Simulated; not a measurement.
# BGeH (singlet): one geometry, many settings at distance B2–H3 = 2.568 Å, part 2 of 2

Gaussian basis; the settings change from run to run. The steps go on from the part before.

## Step 8: BCCD(T) on UHF/cc-pVDZ

The input, in.yaml:

```yaml
crystal:
  periodic: [false, false, false]
  atoms:
    - {symbol: Ge, position_ang: [0.000000, 0.000000, -2.164540]}
    - {symbol: B, position_ang: [0.000000, 0.000000, -0.201730]}
    - {symbol: H, position_ang: [0.000000, 0.000000, 2.366270]}
basis:
  gaussian: {orbitals: cc-pVDZ}
magnetization: {spin_polarized: true, initial_magnetization: 0}
correlation: {method: bccd_t, electrons: valence}
scf: {lower_state_search: off}
output: {forces: true}
```

The run is started by

```
dft run in.yaml --threads 1 --pin off --events-out ev --progress --plain --max-ram 2393MiB
```

What it wrote:

```text
Functional definition: HF
  name "HF"
  cite "Fock, Z. Phys. 61, 126 (1930) doi:10.1007/BF01340294"
  parent pbe
  exchange = exact_x
  correlation = 0
these checks for a lower state are left out or cut short: starts, cluster_reference, orbital_swaps, neighbouring_geometries, increment
504 factors; integrals over basis functions are off by at most 1.0e-3 eV
mean field evaluation 1: about -57149.8537 eV, gradient 9.1e0 eV
mean field evaluation 2: about -57149.8647 eV, gradient 9.1e0 eV
mean field evaluation 4: about -57151.5664 eV, gradient 1.7e0 eV
mean field evaluation 8: about -57151.6601 eV, gradient 3.1e-1 eV
mean field evaluation 16: about -57151.6651 eV, gradient 1.2e-6 eV
mean field evaluation 32: about -57154.2091 eV, gradient 5.0e-1 eV
mean field -57154.21841991 eV, -2100.3787864110 hartree, gradient 1.7e-6 eV, S^2 1.902443; 3 other end points of the search recorded, 0 dependent functions left out
10 core orbitals not correlated: weight in the atoms' cores, before any rotation towards them, 1.000 or more for the frozen orbitals, at most 0.000 for the correlated occupied ones
reference -57154.21841991 eV, -2100.3787864110 hartree; 9, 9 occupied and 27, 27 virtual orbitals, 504 factors
second order -3.24382023 eV of doubles, -0.00000000 eV of singles
cycle   1  -3.77857851 eV  change   -5.3e-1 eV  update   8.7e-2
cycle   2  -4.07765609 eV  change   -3.0e-1 eV  update   4.9e-2
cycle   3  -4.14795870 eV  change   -7.0e-2 eV  update   3.4e-2
cycle   4  -4.19416849 eV  change   -4.6e-2 eV  update   2.6e-2
cycle   5  -4.21978088 eV  change   -2.6e-2 eV  update   1.7e-2
cycle   6  -4.22451269 eV  change   -4.7e-3 eV  update   1.2e-2
cycle   7  -4.24261947 eV  change   -1.8e-2 eV  update   9.6e-3
cycle   8  -4.25824578 eV  change   -1.6e-2 eV  update   8.3e-3
cycle   9  -4.29071287 eV  change   -3.2e-2 eV  update   7.0e-3
cycle  10  -4.28955247 eV  change    1.2e-3 eV  update   6.3e-3
cycle  11  -4.30861614 eV  change   -1.9e-2 eV  update   5.8e-3
cycle  12  -4.30572194 eV  change    2.9e-3 eV  update   4.8e-3
cycle  13  -4.30144524 eV  change    4.3e-3 eV  update   3.3e-3
cycle  14  -4.29501564 eV  change    6.4e-3 eV  update   2.0e-3
cycle  15  -4.29564719 eV  change   -6.3e-4 eV  update   9.9e-4
cycle  16  -4.29174954 eV  change    3.9e-3 eV  update   7.5e-4
cycle  17  -4.29372619 eV  change   -2.0e-3 eV  update   2.5e-4
cycle  18  -4.29109649 eV  change    2.6e-3 eV  update   3.1e-4
cycle  19  -4.29157267 eV  change   -4.8e-4 eV  update   9.6e-5
cycle  20  -4.29149686 eV  change    7.6e-5 eV  update   4.9e-5
cycle  21  -4.29150688 eV  change   -1.0e-5 eV  update   3.6e-5
cycle  22  -4.29145184 eV  change    5.5e-5 eV  update   2.7e-5
cycle  23  -4.29145692 eV  change   -5.1e-6 eV  update   1.7e-5
cycle  24  -4.29145819 eV  change   -1.3e-6 eV  update   1.0e-5
cycle  25  -4.29146094 eV  change   -2.7e-6 eV  update   6.1e-6
cycle  26  -4.29146241 eV  change   -1.5e-6 eV  update   4.0e-6
cycle  27  -4.29146048 eV  change    1.9e-6 eV  update   2.6e-6
cycle  28  -4.29145847 eV  change    2.0e-6 eV  update   1.8e-6
cycle  29  -4.29145715 eV  change    1.3e-6 eV  update   1.3e-6
cycle  30  -4.29145596 eV  change    1.2e-6 eV  update   1.1e-6
cycle  31  -4.29145465 eV  change    1.3e-6 eV  update   8.9e-7
cycle  32  -4.29145332 eV  change    1.3e-6 eV  update   6.6e-7
cycle  33  -4.29145301 eV  change    3.1e-7 eV  update   4.1e-7
cycle  34  -4.29145317 eV  change   -1.6e-7 eV  update   3.0e-7
perturbative correction -0.37803769 eV, -0.0138926290 hartree
the calculation of the forces begins
Total energy: -57158.88791077 eV, -2100.5503870351 hartree
Atom 0 at     0.000000     0.000000    -2.164540 Å, force    -0.000000     0.000000    -0.593640 eV/Å
Atom 1 at     0.000000     0.000000    -0.201730 Å, force    -0.000000    -0.000000     2.292209 eV/Å
Atom 2 at     0.000000     0.000000     2.366270 Å, force     0.000000    -0.000000    -1.698569 eV/Å
Dipole moment:    -0.000000    -0.000000    -0.272990 e Å
Checks for a lower state left out: starts, cluster_reference, orbital_swaps, neighbouring_geometries, increment
```

It took 7.5 s on 1 thread of Intel Xeon 6975P-C, shared host.

From the report: ⟨S²⟩ of the determinant 1.902 (pure singlet: 0.00); correlation -4.6695 eV; largest double amplitude 0.20. The determinant is far from a pure spin state, so its energy mixes those of several spin states (harmless only where they are near-degenerate, as at dissociation).

## Step 9: CCSD(T) on RHF/cc-pVDZ

The input, in.yaml:

```yaml
crystal:
  periodic: [false, false, false]
  atoms:
    - {symbol: Ge, position_ang: [0.000000, 0.000000, -2.164540]}
    - {symbol: B, position_ang: [0.000000, 0.000000, -0.201730]}
    - {symbol: H, position_ang: [0.000000, 0.000000, 2.366270]}
basis:
  gaussian: {orbitals: cc-pVDZ}
magnetization: {spin_polarized: false}
correlation: {method: ccsd_t, electrons: valence}
```

The command is unchanged.

What it wrote:

```text
Functional definition: HF
  name "HF"
  cite "Fock, Z. Phys. 61, 126 (1930) doi:10.1007/BF01340294"
  parent pbe
  exchange = exact_x
  correlation = 0
504 factors; integrals over basis functions are off by at most 1.0e-3 eV
mean field evaluation 1: about -57149.8537 eV, gradient 1.3e1 eV
mean field evaluation 2: about -57149.8647 eV, gradient 1.3e1 eV
mean field evaluation 4: about -57151.5664 eV, gradient 2.4e0 eV
mean field evaluation 8: about -57151.6639 eV, gradient 2.5e-1 eV
mean field evaluation 16: about -57151.2220 eV, gradient 7.8e0 eV
mean field evaluation 32: about -57146.2401 eV, gradient 2.4e-5 eV
mean field evaluation 64: about -57151.6651 eV, gradient 2.9e-6 eV
mean field evaluation 96: about -57151.6651 eV, gradient 2.1e-6 eV
mean field evaluation 128: about -57151.6651 eV, gradient 3.4e-3 eV
mean field evaluation 160: about -57151.6651 eV, gradient 1.2e-3 eV
mean field -57151.66506125 eV, -2100.2849522112 hartree, gradient 2.1e-6 eV, S^2 0.000000; 7 other end points of the search recorded, 0 dependent functions left out; unrestricted orbitals would lower it
determinant -57151.66506125 eV, -2100.2849522112 hartree, with singles and doubles -57158.00719427 eV, -2100.5180213008 hartree
determinant -57146.24014499 eV, -2100.0855902156 hartree, with singles and doubles -57153.85035875 eV, -2100.3652604128 hartree
mean field evaluation 192: about -57151.6651 eV, gradient 1.8e-3 eV
mean field evaluation 224: about -57153.2341 eV, gradient 3.0e-1 eV
mean field evaluation 256: about -57151.6651 eV, gradient 8.2e-4 eV
mean field evaluation 288: about -57152.6395 eV, gradient 6.2e0 eV
mean field evaluation 320: about -57152.4093 eV, gradient 2.1e0 eV
mean field evaluation 352: about -57153.8691 eV, gradient 6.3e-3 eV
mean field evaluation 384: about -57150.1753 eV, gradient 8.7e0 eV
mean field evaluation 416: about -57154.2125 eV, gradient 4.8e-1 eV
unrestricted determinant -57154.21841990 eV, -2100.3787864107 hartree, S^2 1.9024
10 core orbitals not correlated: weight in the atoms' cores, before any rotation towards them, 1.000 or more for the frozen orbitals, at most 0.000 for the correlated occupied ones
reference -57151.66506125 eV, -2100.2849522112 hartree; 9, 9 occupied and 27, 27 virtual orbitals, 504 factors
second order -4.91414334 eV of doubles, -0.00000000 eV of singles
cycle   1  -5.56099709 eV  change   -6.6e-1 eV  update   1.4e-1
cycle   2  -6.14905435 eV  change   -5.9e-1 eV  update   7.5e-2
cycle   3  -6.33470119 eV  change   -1.9e-1 eV  update   3.4e-2
cycle   4  -6.33311088 eV  change    1.6e-3 eV  update   1.2e-2
cycle   5  -6.34213321 eV  change   -9.0e-3 eV  update   6.5e-3
cycle   6  -6.34815291 eV  change   -6.0e-3 eV  update   4.5e-3
cycle   7  -6.34490405 eV  change    3.2e-3 eV  update   3.1e-3
cycle   8  -6.34838991 eV  change   -3.5e-3 eV  update   1.9e-3
cycle   9  -6.34894148 eV  change   -5.5e-4 eV  update   8.5e-4
cycle  10  -6.34817593 eV  change    7.7e-4 eV  update   4.6e-4
cycle  11  -6.34838301 eV  change   -2.1e-4 eV  update   2.3e-4
cycle  12  -6.34819552 eV  change    1.9e-4 eV  update   9.8e-5
cycle  13  -6.34828221 eV  change   -8.7e-5 eV  update   3.9e-5
cycle  14  -6.34828665 eV  change   -4.4e-6 eV  update   1.6e-5
perturbative correction -0.45034434 eV, -0.0165498491 hartree
WARN: these amplitudes may be one of several solutions (largest doubles amplitude 0.37, level shift 0.06 eV)
Total energy: -57158.46369224 eV, -2100.5347972917 hartree
```

It took 3.7 s on 1 thread of Intel Xeon 6975P-C, shared host.

From the report: correlation -6.7986 eV; T1 0.024; largest double amplitude 0.37. The report flags that the cluster equations may have other roots.

## Step 10: CISD/cc-pVDZ

Edit in.yaml of step 9 so:

```diff
@@ -8,3 +8,4 @@
   gaussian: {orbitals: cc-pVDZ}
-magnetization: {spin_polarized: false}
-correlation: {method: ccsd_t, electrons: valence}
+correlation: {active_space: {ras: {orbitals: [9, 0, 27], electrons: 18, max_holes: 2, max_particles: 2}, fixed_orbitals: true}}
+accuracy: high
+output: {forces: true}
```

Launched as before.

What it wrote:

```text
Functional definition: HF
  name "HF"
  cite "Fock, Z. Phys. 61, 126 (1930) doi:10.1007/BF01340294"
  parent pbe
  exchange = exact_x
  correlation = 0
875 factors; integrals over basis functions are off by at most 4.4e-9 eV
mean field evaluation 1: about -57149.8505 eV, gradient 1.3e1 eV
mean field evaluation 2: about -57149.8642 eV, gradient 1.3e1 eV
mean field evaluation 4: about -57151.5664 eV, gradient 2.4e0 eV
mean field evaluation 8: about -57151.6640 eV, gradient 2.5e-1 eV
mean field evaluation 16: about -57151.6651 eV, gradient 2.5e-8 eV
mean field evaluation 32: about -57151.6652 eV, gradient 5.7e-1 eV
mean field evaluation 64: about -57146.2387 eV, gradient 4.4e-1 eV
mean field -57151.66510058 eV, -2100.2849536563 hartree, gradient 2.5e-8 eV, S^2 0.000000; 6 other end points of the search recorded, 0 dependent functions left out
reference -57151.66510058 eV, -2100.2849536563 hartree; 19, 19 occupied and 27, 27 virtual orbitals, 875 factors
state -57157.17266892 eV, -2100.4873530598 hartree
the calculation of the forces begins
Total energy: -57157.17266892 eV, -2100.4873530598 hartree
Atom 0 at     0.000000     0.000000    -2.164540 Å, force     0.000000     0.000000    -0.785412 eV/Å
Atom 1 at     0.000000     0.000000    -0.201730 Å, force    -0.000000    -0.000000     2.925942 eV/Å
Atom 2 at     0.000000     0.000000     2.366270 Å, force    -0.000000    -0.000000    -2.140530 eV/Å
Dipole moment:     0.000000    -0.000000    -0.337293 e Å
```

Run time: 4 s. Hardware: 1 thread of Intel Xeon 6975P-C, shared host.

From the report: 22,132 determinants.

## Step 11: All runs side by side

 † marks a result that the program doubts.

```tsv
level	correlated	functions	energy (eV)	time
MP2 on UHF/STO-3G	outside noble gas	24	-56501.6199	2.3 s
BCCD(T) on UHF/6-31G (relativity set) †	outside noble gas	40	-57620.9004	0.6 s
CASSCF(4,4)/STO-3G (beside a point charge)		24	-56501.0404	0.39 s
MRCISD+Q(6,6)/STO-3G	outside noble gas	24	-56502.5710	2.3 s
CCSD(T) on RHF/aug-cc-pVDZ	outside noble gas	68	-57158.1859	7.5 s
CASSCF(2,4)/cc-pVDZ		46	-57153.6349	5.5 s
BCCD(T) on UHF/cc-pVDZ	valence	46	-57158.8879	7.5 s
CCSD(T) on RHF/cc-pVDZ †	valence	46	-57158.4637	3.7 s
CISD/cc-pVDZ	valence	46	-57157.1727	4 s
```

## Step 12: Results

The summary covers parts 1 to 2.

| quantity | value |
| --- | --- |
| runs | 9 |
| quickest | CASSCF(4,4)/STO-3G (beside a point charge), 0.39 s |
| slowest | CCSD(T) on RHF/aug-cc-pVDZ, 7.5 s |

In words: Total energies in different bases, with other cores or another treatment of relativity can't be set against each other. CCSD(T) on RHF/aug-cc-pVDZ took 19 times as long as CASSCF(4,4)/STO-3G (beside a point charge); the jobs differ in more than the method.
